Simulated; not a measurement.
# LuAl2Ge2 (P-3m1): exact exchange against the cheap answer, part 2 of 2

Aim: see how the gap and pressure of LuAl2Ge2 (P-3m1) move with the amount and range of exact exchange, and what each run costs.

DFT at several levels, plane waves, PAW.

## 3. Hartree–Fock

Contents of input.yaml:

```yaml
crystal:
  lattice:
    - [4.2122050381, 1.0e-10, 0.0]
    - [-2.1061025191, 3.6478765689, 0.0]
    - [0.0, 0.0, 6.4520535346]
  atoms:
    - { symbol: Lu, position: [0.0, 0.0, 0.0] }
    - { symbol: Al, position: [0.3333333333, 0.6666666667, 0.6474324115] }
    - { symbol: Al, position: [0.6666666667, 0.3333333333, 0.3525675885] }
    - { symbol: Ge, position: [0.3333333333, 0.6666666667, 0.2486995874] }
    - { symbol: Ge, position: [0.6666666667, 0.3333333333, 0.7513004126] }
basis:
  ecutwfc: 420
  ecutrho_ratio: 4
kpoints:
  mp_grid: { grid: [6, 6, 4] }
hamiltonian:
  xc: hf
scf:
  occupations: { method: gaussian, width: 0.05 }
  n_extra_bands: 14
output:
  forces: true
  stress: true
  eigenvalues: true
  populations: true
  hubbard: { sites: [{ species: Lu, l: f }] }
  dos: { projected: true, de: 0.02 }
  write_density: true
  write_potential: true
  elf: true
  volumetric_format: npy
```

Launch:

```bash
$ dft run input.yaml --threads 8 --pin off --max-ram 12288MiB --backend cpu --events-out ev --progress --plain --runs-dir out
```

What it wrote:

```text
Warning: output.stress: scf.convergence.dr2_threshold = 1e-7 eV (the SCF's general default) is looser than the 5e-10 eV advised for a printed stress (1e-10 eV for each atom of the cell: 5). What an SCF threshold leaves in a stress goes as its square root, and in the free energy as the threshold itself, and one threshold admits the most on a small cell: of the crystals measured, under no hybrid functional and no lock of the moments, on runs that ended without the residual-converged pass, on stresses that held no estimate of that error, the worst erred by over 100 MPa in a component at 1e-7 eV an atom and by under 5 at 1e-10. Set scf.convergence.dr2_threshold to 5e-10 eV or tighter. The threshold is an SCF's pass mark: one that does not reach it within its budget of iterations ends unconverged, or closes short of it on a stop that the run arms, and scf.convergence.dr2_threshold's page says what that costs each kind of run
Warning: output.stress: scf.exx.energy_threshold = 1e-6 eV is looser than the 5e-8 eV advised for a stress under a hybrid functional (1e-8 eV for each atom of the cell: 5). Every SCF of the exchange loop can meet its threshold on dr2 while the loop round them stops early: no threshold on dr2 bounds what that leaves in the stress. Set scf.exx.energy_threshold to 5e-8 eV or tighter. The threshold is the loop's pass mark: a loop that does not reach it within its budget of cycles ends unconverged, and scf.exx.energy_threshold's page has the law
Warning: RAYON_NUM_THREADS=8 ignored (pool sized by the plan → 8); use --threads N
Lu: projections on atomic orbitals take those of the free atom [Kr 4d10] 4f14 5s2 5p6 5d1 6s2, of charge +0.00 (hamiltonian.pseudopotentials.projection_atoms); the dataset's partial waves leave at most 5.1e-5 of an orbital's norm unspanned inside its sphere
scf.n_extra_bands = 14 over 30 filled bands (N_el = 59.0): the run solves 44 bands
Engine: dft, aarch64-unknown-linux-gnu
Pseudopotentials: kind: paw
Pseudopotential: Lu, paw, valence charge 25, recommended cutoff 420 eV (normal), Lu.paw
Pseudopotential: Al, paw, valence charge 3, recommended cutoff 420 eV (normal), Al.paw
Pseudopotential: Ge, paw, valence charge 14, recommended cutoff 420 eV (normal), Ge.paw
Functional definition: HF
  exchange = exact_x
  correlation = 0
Crystal: 5 atoms, lattice volume = 99.140 Å³
Basis set: ecut = 420 eV, 1923 PW (Γ)
Bands: 44, of which v1, the nominal top of the filled ones, is band 30 counted from 1 (29 counted from 0)
Symmetry: 12 space group operations
Space group: P-3m1 (ITA 164), of the structure as read, at distance tolerance 4.6e-5 Å
k-points: 24 of 144
Non-local potential: Lu, projectors of the file, l = 0: 3, l = 1: 2, l = 2: 2, l = 3: 3
Non-local potential: Al, projectors of the file, l = 0: 2, l = 1: 2, l = 2: 1
Non-local potential: Ge, projectors of the file, l = 0: 2, l = 1: 2, l = 2: 3, l = 3: 1
PAW form: soft (Blöchl's): semilocal exchange-correlation on the pseudo side does not see the compensation charge
PAW frozen core: Lu, regenerated for the run's functional, and the local potential with it (the file was generated under x = pbe(κ = 0.804, μ = 0.2195149727645171), c = pbe(β = 0.06672455060314922))
PAW frozen core: Al, regenerated for the run's functional, and the local potential with it (the file was generated under x = pbe(κ = 0.804, μ = 0.2195149727645171), c = pbe(β = 0.06672455060314922))
PAW frozen core: Ge, regenerated for the run's functional, and the local potential with it (the file was generated under x = pbe(κ = 0.804, μ = 0.2195149727645171), c = pbe(β = 0.06672455060314922))
PAW one-centre angular grid: Lu, 590 points (default); XC on 64 Gauss nodes
PAW one-centre angular grid: Al, 110 points (default); XC on 64 Gauss nodes
PAW one-centre angular grid: Ge, 590 points (default); XC on 64 Gauss nodes
Initial density: superposition of atomic densities (neutral atoms: chi_scale 0, normalization atom), corrected by the library's trained network
Initial wavefunctions: pseudopotential atomic-orbital guess
Functional: x = pbe(κ = 0.804, μ = 0.2195149727645171), c = none, warm-up for x = 0 pbe(κ = 0.804, μ = 0.2195149727645171) + 1 exact, c = none
SCF iter   1: F=—  HF=-24170.268840 eV  |F-HF|=—  |Δ(HF+E_count)|=         —  Δρ=6.67e-3  dr2=3.60e-2  ethr=1.77e-3  ⟨swp⟩=10.8  Hψ=4848  notcnv=2
preconditioner: auto → none  [insulator: Δε(μ)=0.094 eV  Ē_g=18.825 eV  σ=0.050 eV  W_gap=0.82  n_scr=22 (ndim 8)  ℏωp=28.2 eV  f_vac=0.005  D(μ)=1.60/eV (n_scr^D=2)]
SCF iter   2: F=—  HF=-24170.252565 eV  |F-HF|=—  |Δ(HF+E_count)|=   1.63e-2  Δρ=1.98e-3  dr2=6.88e-3  ethr=6.10e-5  ⟨swp⟩=4.8  Hψ=2591  notcnv=0  defer=19
SCF iter   3: F=—  HF=-24170.251648 eV  |F-HF|=—  |Δ(HF+E_count)|=   9.17e-4  Δρ=8.28e-4  dr2=7.63e-4  ethr=1.17e-5  ⟨swp⟩=3.5  Hψ=2199  notcnv=0  defer=6
SCF iter   4: F=—  HF=-24170.251614 eV  |F-HF|=—  |Δ(HF+E_count)|=   3.33e-5  Δρ=3.92e-4  dr2=1.44e-4  ethr=1.29e-6  ⟨swp⟩=4.1  Hψ=2662  notcnv=0  defer=4
iter 5 solved again at ethr=2.02e-8 eV; its pass at ethr=2.43e-7 eV (dr2=1.19e-5 eV) is discarded
SCF iter   5: F=—  HF=-24170.251581 eV  |F-HF|=—  |Δ(HF+E_count)|=   3.29e-5  Δρ=1.37e-4  dr2=1.17e-5  ethr=2.02e-8  ⟨swp⟩=2.3  Hψ=4073  notcnv=0  defer=2
SCF iter   6: F=—  HF=-24170.251600 eV  |F-HF|=—  |Δ(HF+E_count)|=   1.90e-5  Δρ=4.70e-5  dr2=5.63e-6  ethr=1.99e-8  ⟨swp⟩=4.0  Hψ=2240  notcnv=0  defer=2
SCF iter   7: F=—  HF=-24170.251600 eV  |F-HF|=—  |Δ(HF+E_count)|=   4.01e-7  Δρ=1.21e-5  dr2=1.37e-7  ethr=9.54e-9  ⟨swp⟩=3.0  Hψ=2003  notcnv=0  defer=1
SCF iter   8: F=—  HF=-24170.251600 eV  |F-HF|=—  |Δ(HF+E_count)|=   1.23e-7  Δρ=5.17e-6  dr2=1.79e-8  ethr=2.32e-10  ⟨swp⟩=3.7  Hψ=2173  notcnv=0  defer=1
SCF iter   9: F=-24170.251600 eV  HF=-24170.251600 eV  |F-HF|=8.44e-10  |Δ(HF+E_count)|=   4.15e-8  Δρ=9.33e-7  dr2=4.78e-10  ethr=3.03e-11  ⟨swp⟩=3.5  Hψ=2318  notcnv=0  defer=1
SCF 1 converged in 9 iterations: F = -24170.251600 eV  dr2 = 4.78e-10
Initial density: handed on by an earlier stage of this run
Initial wavefunctions: those handed on with the density
Functional: x = 0 pbe(κ = 0.804, μ = 0.2195149727645171) + 1 exact, c = none
Frozen-core exchange: fock
[... 2 lines left out ...]
eigensolver tolerance schedule calibrated: the retry pair's looser diagonalisation under-reported the residual by θ = 0.42 (0.17/decade); ethr = c·dr2/N_el runs at the constant in force after the calibration composes with the one it found (an armed cap, an earlier calibration), c = 3.5e-2
preconditioner: auto → none  [insulator: Δε(μ)=0.564 eV  Ē_g=15.392 eV  σ=0.050 eV  W_gap=1.00  n_scr=22 (ndim 8)  ℏωp=13.4 eV  f_vac=0.009  D(μ)=0.00/eV (n_scr^D=0)]
[... 7 lines left out ...]
SCF 2 converged in 8 iterations: F = -24173.195227 eV  dr2 = 8.09e-9
  Residual-converged pass: ⟨swp⟩=4.1  Hψ=1750  notcnv=0  max |occ|·‖R‖ = 6.6e-6 eV (tolerance 6.7e-6 eV)  dr2=7.98e-9  dr2_onsite=4.98e-9  max |Δocc| = 6.1e-30
hybrid outer 1: dexx = +6.289e-1 eV, tail = 6.95e0 eV
Frozen-core exchange: fock
[... 1 line left out ...]
preconditioner: auto → none  [insulator: Δε(μ)=0.677 eV  Ē_g=22.749 eV  σ=0.050 eV  W_gap=1.00  n_scr=22 (ndim 8)  ℏωp=20.8 eV  f_vac=0.008  D(μ)=0.00/eV (n_scr^D=0)]
[... 8 lines left out ...]
SCF 3 converged in 9 iterations: F = -24174.019346 eV  dr2 = 3.39e-11
  Residual-converged pass: ⟨swp⟩=4.0  Hψ=2649  notcnv=0  max |occ|·‖R‖ = 2.6e-7 eV (tolerance 2.7e-7 eV)  dr2=4.05e-11  dr2_onsite=2.06e-11  max |Δocc| = 2.4e-31
hybrid outer 2: dexx = +6.663e-2 eV, tail = 4.34e-1 eV, Δε = 2.54e-1 eV (about 3.09e-1 eV left of the loop's levels), ΔF = 1.17e-1 eV/Å (tail 1.59e0)
Frozen-core exchange: fock
[... 1 line left out ...]
preconditioner: auto → none  [insulator: Δε(μ)=0.715 eV  Ē_g=22.606 eV  σ=0.050 eV  W_gap=1.00  n_scr=22 (ndim 8)  ℏωp=20.8 eV  f_vac=0.006  D(μ)=0.00/eV (n_scr^D=0)]
[... 7 lines left out ...]
SCF 4 converged in 8 iterations: F = -24174.110279 eV  dr2 = 3.84e-12
  Residual-converged pass: ⟨swp⟩=3.9  Hψ=2672  notcnv=0  max |occ|·‖R‖ = 2.6e-7 eV (tolerance 2.7e-7 eV)  dr2=7.36e-12  dr2_onsite=5.80e-12  max |Δocc| = 4.7e-32
hybrid outer 3: dexx = +9.442e-3 eV, tail = 3.61e-2 eV, Δε = 1.14e-1 eV (about 1.16e-1 eV left of the loop's levels), ΔF = 2.00e-2 eV/Å (tail 4.58e-1)
Frozen-core exchange: fock
[... 1 line left out ...]
preconditioner: auto → none  [insulator: Δε(μ)=0.745 eV  Ē_g=22.583 eV  σ=0.050 eV  W_gap=1.00  n_scr=22 (ndim 8)  ℏωp=20.8 eV  f_vac=0.006  D(μ)=0.00/eV (n_scr^D=0)]
[... 6 lines left out ...]
SCF 5 converged in 7 iterations: F = -24174.123583 eV  dr2 = 9.24e-12
  Residual-converged pass: ⟨swp⟩=3.8  Hψ=2518  notcnv=0  max |occ|·‖R‖ = 2.6e-7 eV (tolerance 2.7e-7 eV)  dr2=9.73e-12  dr2_onsite=6.23e-12  max |Δocc| = 3.3e-34
hybrid outer 4: dexx = +1.661e-3 eV, tail = 3.99e-3 eV, Δε = 6.07e-2 eV (about 5.21e-2 eV left of the loop's levels), ΔF = 7.31e-3 eV/Å (tail 1.52e-1)
Frozen-core exchange: fock
[... 1 line left out ...]
preconditioner: auto → none  [insulator: Δε(μ)=0.763 eV  Ē_g=22.580 eV  σ=0.050 eV  W_gap=1.00  n_scr=22 (ndim 8)  ℏωp=20.8 eV  f_vac=0.006  D(μ)=0.00/eV (n_scr^D=0)]
[... 2 lines left out ...]
SCF 6 stopped early in 3 iterations: F = -24174.126499 eV  dr2 = 8.83e-5
  Residual-converged pass: ⟨swp⟩=3.0  Hψ=1783  notcnv=0  max |occ|·‖R‖ = 6.5e-6 eV (tolerance 6.7e-6 eV)  dr2=8.83e-5  dr2_onsite=4.36e-6  max |Δocc| = 2.1e-36
hybrid outer 5: dexx = +8.131e-4 eV, tail = 2.05e-3 eV, Δε = 4.78e-2 eV (about 3.17e-2 eV left of the loop's levels), ΔF = 9.79e-3 eV/Å (tail 2.28e-2)
Frozen-core exchange: fock
[... 1 line left out ...]
preconditioner: auto → none  [insulator: Δε(μ)=0.779 eV  Ē_g=22.573 eV  σ=0.050 eV  W_gap=1.00  n_scr=22 (ndim 8)  ℏωp=20.8 eV  f_vac=0.006  D(μ)=0.00/eV (n_scr^D=0)]
[... 8 lines left out ...]
SCF 7 stopped early in 8 iterations: F = -24174.126671 eV  dr2 = 1.13e-7
  Residual-converged pass: ⟨swp⟩=3.2  Hψ=1955  notcnv=0  max |occ|·‖R‖ = 6.2e-6 eV (tolerance 6.7e-6 eV)  dr2=1.13e-7  dr2_onsite=6.60e-10  max |Δocc| = 1.5e-35
hybrid outer 6: dexx = +8.048e-5 eV, tail = 5.05e-6 eV, Δε = 1.73e-2 eV (about 5.70e-3 eV left of the loop's levels), ΔF = 5.94e-3 eV/Å (tail 3.93e-3)
Frozen-core exchange: fock
[... 1 line left out ...]
preconditioner: auto → none  [insulator: Δε(μ)=0.786 eV  Ē_g=22.580 eV  σ=0.050 eV  W_gap=1.00  n_scr=22 (ndim 8)  ℏωp=20.8 eV  f_vac=0.006  D(μ)=0.00/eV (n_scr^D=0)]
[... 4 lines left out ...]
SCF 8 converged in 5 iterations: F = -24174.126672 eV  dr2 = 1.40e-10
  Residual-converged pass: ⟨swp⟩=3.9  Hψ=2492  notcnv=0  max |occ|·‖R‖ = 2.5e-7 eV (tolerance 2.7e-7 eV)  dr2=1.40e-10  dr2_onsite=1.19e-10  max |Δocc| = 8.5e-37
hybrid outer 7: dexx = +2.183e-7 eV, tail = 6.71e-9 eV, Δε = 3.99e-4 eV (about 6.61e-5 eV left of the loop's levels), ΔF = 1.39e-3 eV/Å (tail 5.50e-4)
Frozen-core exchange: fock
[... 2 lines left out ...]
preconditioner: auto → none  [insulator: Δε(μ)=1.211 eV  Ē_g=22.578 eV  σ=0.050 eV  W_gap=0.92  n_scr=22 (ndim 8)  ℏωp=20.8 eV  f_vac=0.006  D(μ)=0.72/eV (n_scr^D=2)]
[... 7 lines left out ...]
SCF iter   8: F=—  HF=-24174.127833 eV  |F-HF|=—  |Δ(HF+E_count)|=   1.02e-6  Δρ=4.32e-6  dr2=6.02e-6  ethr=2.68e-10  ⟨swp⟩=4.0  Hψ=2477  notcnv=0
Mixer restart at iter 8: flushing history
SCF iter   9: F=—  HF=-24174.127846 eV  |F-HF|=—  |Δ(HF+E_count)|=   1.31e-5  Δρ=2.09e-5  dr2=2.80e-6  ethr=2.81e-11  ⟨swp⟩=5.2  Hψ=3978  notcnv=0
SCF iter  10: F=—  HF=-24174.127850 eV  |F-HF|=—  |Δ(HF+E_count)|=   4.19e-6  Δρ=1.76e-5  dr2=1.06e-6  ethr=2.81e-11  ⟨swp⟩=5.2  Hψ=3576  notcnv=0
SCF iter  11: F=-24174.127852 eV  HF=-24174.127852 eV  |F-HF|=1.87e-8  |Δ(HF+E_count)|=   1.71e-6  Δρ=3.45e-6  dr2=4.21e-8  ethr=2.81e-11  ⟨swp⟩=5.1  Hψ=3949  notcnv=0
SCF 9 converged in 11 iterations: F = -24174.127852 eV  dr2 = 4.21e-8
  Residual-converged pass: ⟨swp⟩=2.0  Hψ=1240  notcnv=0  max |occ|·‖R‖ = 6.5e-6 eV (tolerance 6.7e-6 eV)  dr2=4.21e-8  dr2_onsite=7.79e-10  max |Δocc| = 2.1e-244
hybrid outer 1: dexx = +4.959e-4 eV, tail = 7.69e-6 eV
Frozen-core exchange: fock
SCF iter   1: F=—  HF=-24174.127854 eV  |F-HF|=—  |Δ(HF+E_count)|=         —  Δρ=5.94e-6  dr2=9.04e-8  ethr=6.52e-8  ⟨swp⟩=4.0  Hψ=2175  notcnv=0
preconditioner: auto → none  [insulator: Δε(μ)=1.209 eV  Ē_g=22.582 eV  σ=0.050 eV  W_gap=0.92  n_scr=22 (ndim 8)  ℏωp=20.8 eV  f_vac=0.006  D(μ)=0.72/eV (n_scr^D=2)]
SCF iter   2: F=—  HF=-24174.127854 eV  |F-HF|=—  |Δ(HF+E_count)|=   2.10e-7  Δρ=4.70e-6  dr2=2.75e-8  ethr=7.40e-11  ⟨swp⟩=4.5  Hψ=3275  notcnv=0  defer=1
SCF iter   3: F=—  HF=-24174.127854 eV  |F-HF|=—  |Δ(HF+E_count)|=   2.89e-8  Δρ=1.15e-6  dr2=4.12e-9  ethr=3.05e-11  ⟨swp⟩=5.0  Hψ=2777  notcnv=0  defer=1
SCF iter   4: F=—  HF=-24174.127854 eV  |F-HF|=—  |Δ(HF+E_count)|=  2.69e-10  Δρ=7.24e-7  dr2=1.19e-9  ethr=2.99e-12  ⟨swp⟩=4.3  Hψ=2598  notcnv=0  defer=4
SCF iter   5: F=-24174.127854 eV  HF=-24174.127854 eV  |F-HF|=1.82e-11  |Δ(HF+E_count)|=  6.91e-11  Δρ=2.00e-7  dr2=1.02e-10  ethr=1.40e-12 (applied; sched 1.19e-12)  ⟨swp⟩=4.5  Hψ=2253  notcnv=0  defer=6
SCF 10 converged in 5 iterations: F = -24174.127854 eV  dr2 = 1.02e-10
  Residual-converged pass: ⟨swp⟩=4.0  Hψ=2521  notcnv=0  max |occ|·‖R‖ = 2.6e-7 eV (tolerance 2.7e-7 eV)  dr2=1.01e-10  dr2_onsite=9.18e-12  max |Δocc| = 5.2e-244
hybrid outer 2: dexx = +2.983e-7 eV, tail = 4.60e-8 eV, Δε = 6.63e-4 eV (about 1.54e-4 eV left of the loop's levels), ΔF = 1.17e-3 eV/Å (tail 8.37e-4)
hybrid SCF converged: 2 outer / 16 inner (+0 warm-up), last move |dexx| = 2.98e-7 eV, tail = 4.60e-8 eV
Stability not checked: this state was not tested for a lower state beside it, because the functional holds exact exchange (a hybrid, or Hartree-Fock), whose exchange loop this test does not read (fock_operator; see scf.lower_state_search)
Free energy (F): -24174.127854 eV
Frozen-core exchange: fock
Harris-Foulkes:  -24174.127854 eV  (|F-HF|=1.82e-11)
Internal energy: -24174.126950 eV  (E = F + TS)
E sigma→0 (E₀):  -24174.127402 eV
Entropy (-TS):   -0.000903 eV (-0.181 meV/atom)
Fermi energy:    13.247719 eV
--- Per-component energies (eV) ---
  E_band       = -848.167701
  E_kinetic    = 671.879698
  E_local      = -13121.129597  (includes V_loc(G=0)·N_el)
  E_nonlocal   = 1369.664181
  E_hartree    = 5753.441102
  E_xc         = 0.000000
  E_vxc        = 0.000000  (∫ρ·V_xc dr)
  E_exx        = -994.012050  (= α·E_x^exact, valence–valence)
  E_paw        = -11539.828242  (= ΣΔE_a)
  E_vpaw       = 712.559340  (= ΣTr[D̂ρ^β])
  E_aug_tail   = 0.000634  (compensation charges beyond the density's cutoff)
  E_ewald      = -6317.081131
  E_core_change = 2.938453  (= ΣΔE_core)
  E_smearing   = -0.000903  (= −TS)
  E_closure    = 0.000001  (closes the sum)
  Σ components = -24174.127854   (vs F -24174.127854, Δ=3.64e-12)
--- Forces (eV/Å), atoms counted from 1 ---
  atom   1  Lu     0.00000000    -0.00000000     0.00000000
  atom   2  Al    -0.00000000     0.00000000    -0.23701417
  atom   3  Al    -0.00000000    -0.00000000     0.23701417
  atom   4  Ge    -0.00000000     0.00000000     0.79015138
  atom   5  Ge     0.00000000    -0.00000000    -0.79015138
  max |Σ_I F_I| component: 1.11e-16 eV/Å
--- Stress (GPa, compression-positive) ---
        8.085614       0.000000      -0.000000
        0.000000       8.085614       0.000000
       -0.000000       0.000000       9.311279
  P = ⅓ Tr σ = 8.4942 GPa (84.942 kbar)
--- Band table (eV; the first three rows and the last of 24) ---
  k-point 0: bands = ["-58.8372", "-26.8784", "-26.8784", "-26.8719", "-26.8719", "-26.8539", "-26.8519", "-26.8403", "-26.8403", "-26.8400", "-26.8400", "-24.3929", "-24.2760", "-24.2760", "-7.3458", "-7.3312", "-7.3312", "-7.3307", "-7.3227", "-7.3227", "-7.3156", "-7.0277", "-3.4136", "1.0518", "6.7535", "6.7535", "9.9905", "9.9905", "10.4162", "12.3729", "15.6988", "15.8782", "15.8782", "17.2901", "17.2901", "17.4338", "17.4338", "18.3543", "21.4812", "21.5471", "25.3947", "25.3947", "25.4639", "25.7126"]
  k-point 1: bands = ["-58.8372", "-26.8788", "-26.8788", "-26.8717", "-26.8717", "-26.8540", "-26.8518", "-26.8413", "-26.8413", "-26.8387", "-26.8387", "-24.3927", "-24.2759", "-24.2759", "-7.3501", "-7.3312", "-7.3312", "-7.3307", "-7.3227", "-7.3227", "-7.3157", "-6.7247", "-4.3023", "2.5120", "7.0384", "7.0384", "8.8604", "9.2118", "9.2118", "11.8645", "15.5077", "15.5077", "15.8609", "17.7223", "17.7223", "19.0672", "19.0672", "19.5595", "20.4277", "23.0974", "23.0974", "23.1358", "24.0608", "25.1226"]
  k-point 2: bands = ["-58.8373", "-26.8791", "-26.8791", "-26.8717", "-26.8717", "-26.8541", "-26.8516", "-26.8417", "-26.8417", "-26.8381", "-26.8381", "-24.3927", "-24.2759", "-24.2759", "-7.3519", "-7.3312", "-7.3312", "-7.3308", "-7.3226", "-7.3226", "-7.3158", "-6.1354", "-5.3147", "5.0962", "5.9397", "7.6609", "7.6609", "8.1988", "8.1988", "11.9880", "15.1483", "15.1483", "15.4677", "18.8898", "18.8898", "20.0118", "20.4134", "20.4134", "21.1136", "21.8539", "21.8539", "22.7041", "23.2831", "23.2831"]
  k-point 23: bands = ["-58.8326", "-26.8748", "-26.8704", "-26.8704", "-26.8680", "-26.8507", "-26.8507", "-26.8423", "-26.8423", "-26.8417", "-26.8375", "-24.3929", "-24.3929", "-24.3422", "-7.3310", "-7.3310", "-7.3292", "-7.3279", "-7.3279", "-7.3268", "-7.3192", "-3.2687", "-3.2687", "0.9607", "0.9607", "3.4810", "4.0255", "7.3857", "7.3857", "15.5738", "15.5738", "17.8806", "19.0342", "20.1044", "20.1044", "20.5607", "20.5607", "20.9299", "21.5197", "23.6166", "23.6166", "25.4081", "25.4081", "26.1930"]
--- Löwdin populations: 5 sites ---
  site symbol       q [e]
     0     Lu     24.3102
     1     Al      2.6225
     2     Al      2.6225
     3     Ge     14.6227
     4     Ge     14.6227
  spilling = 0.003379 (of n_electrons = 59.000000)
--- Occupation matrices: 1 shell (Löwdin-built; ε = 2.00e-2, provisional) ---
  Lu0 f_4F: site group D3d (-3m)
  Lu0 f_4F -      Tr n = 6.9941  λ = 0.999 0.999 0.999 0.999 0.999 0.999 0.999  [7× z3 0.14 Eu(0.57)]
  Tr n, λ and their labels are of the run-group-symmetrised matrices; stabiliser: 24 of 24 elements of G0×{1,Θ} (closed), max defect 7.7e-15 at τ = 4.2e-3
```

Wall time 73 s (8 threads of Arm Neoverse V2, shared host); peak memory 3.7 GiB.

Read off: volume 19.828 Å³/atom, pressure 8.49 GPa, no gap.

The density of states, summed over windows 1 eV wide (Fermi level at zero):

```csv
from,to,total,Ge 4p,Lu 5d,Al 3p,Al 3s
-7,-6,2.05,1.19,0.28,0.48,0.02
-6,-5,1.76,1.15,0.28,0.26,0.02
-5,-4,0.64,0.45,0.09,0.08,0.01
-4,-3,0.12,0.09,0.01,0.01,0.01
-3,-2,0.07,0.01,0.02,0.01,0.01
-2,-1,0.28,0.03,0.11,0.06,0.04
-1,0,0.52,0.05,0.20,0.10,0.09
0,1,0.54,0.06,0.23,0.11,0.08
1,2,0.60,0.07,0.23,0.12,0.08
2,3,1.21,0.17,0.33,0.31,0.20
3,4,2.31,0.23,0.55,0.62,0.35
4,5,2.05,0.20,0.67,0.55,0.18
5,6,2.98,0.32,0.91,0.74,0.22
```

Below -7 eV the file holds 4.1 more states, down to its end at -10 eV.

The projection uses the shells of the potentials' files: it has no valence p orbitals on Lu, so such weight is missing from the shares.

Density in a lattice plane of the grid's cell (edges 4.21 and 6.45 Å, at 0.333 of the third edge), which holds Al and Ge.

Values in e/Å³, 12 rows by 8 columns:
```
 0.13  0.13  0.12  0.15  0.25  0.35  0.32  0.21
 0.20  0.13  0.14  0.25  0.59  3.54  2.04  0.42
 0.24  0.15  0.18  0.32  1.12 34.75 14.89  0.61
 0.21  0.14  0.15  0.26  0.54  2.49  1.56  0.40
 0.13  0.10  0.10  0.16  0.29  0.43  0.39  0.24
 0.10  0.09  0.09  0.12  0.20  0.29  0.27  0.17
 0.13  0.12  0.12  0.14  0.15  0.10  0.11  0.16
 0.21  0.20  0.20  0.22  0.17  0.04  0.06  0.21
 0.25  0.26  0.26  0.24  0.22  0.14  0.16  0.23
 0.20  0.24  0.23  0.19  0.15  0.13  0.13  0.16
 0.13  0.20  0.18  0.12  0.09  0.08  0.08  0.10
 0.12  0.19  0.16  0.10  0.11  0.13  0.12  0.10
```
Columns run along the first of these edges and rows up along the second, over one cell in 8 and 12 even steps from the bottom left corner. Atoms in the plane (fractional): Al at (0.67, 0.35), Ge at (0.67, 0.75).

ELF in the same plane.

Ten even steps from '0' (0.02) to '9' (0.88):
```
0000001467777752
2100014676556775
5311247654323467
7543577531001357
8655677530000246
8654677531000247
6543467643223457
4322345676656676
3211224689999864
2222222478999753
3333333344444433
4444444420000134
6655667630000157
7765678851000378
8766678874112688
7766677765334677
5555555543323455
2222222222112222
0000000112222110
0000000134555320
```
Columns run along the first of these edges and rows up along the second, over one cell in 16 and 20 even steps from the bottom left corner. Atoms in the plane (fractional): Al at (0.67, 0.35), Ge at (0.67, 0.75).

Both are smooth fields of the valence electrons: close to the nuclei they are not physical.

The highest ELF values outside the cores: 0.89 on the Al–Ge line, 1.1 Å from Al; 0.71 beside Ge, off the lines to its neighbours, 1.3 Å from Ge.

## 4. The sweep

The summary covers parts 1 to 2.

| level | exact exchange | gap on the mesh (eV) | change of gap (eV) | pressure (GPa) | wall time | CPU time |
| --- | --- | --- | --- | --- | --- | --- |
| PBE | 0.00 | metal | 0 | 2.4 | 1.3 s | 8.1 s |
| Hartree–Fock | 1.00 | metal | 0 | 8.5 | 73 s | 8.4 min |

Changes count from PBE. Times are on 8 threads of Arm Neoverse V2, shared host; the hybrid runs also made densities of states.

Every hybrid shown leaves the cell metallic on this mesh. The pressure spans 2.4 to 8.5 GPa, negative where a level wants a smaller cell on this coarse mesh, whose own error is in all of them. «metal» means no gap on the mesh; bands that overlap can still move apart without opening one. The median run with exact exchange took 62 times the CPU time of the cheap one. Gaps are over this coarse mesh alone, and total energies of different levels can't be compared. The program warned that the SCF threshold is loose for the stress of this hybrid run. For a metal under a hybrid functional this mesh is coarse. Spin–orbit coupling is left out, though the cell holds Lu; it splits the 4f levels.
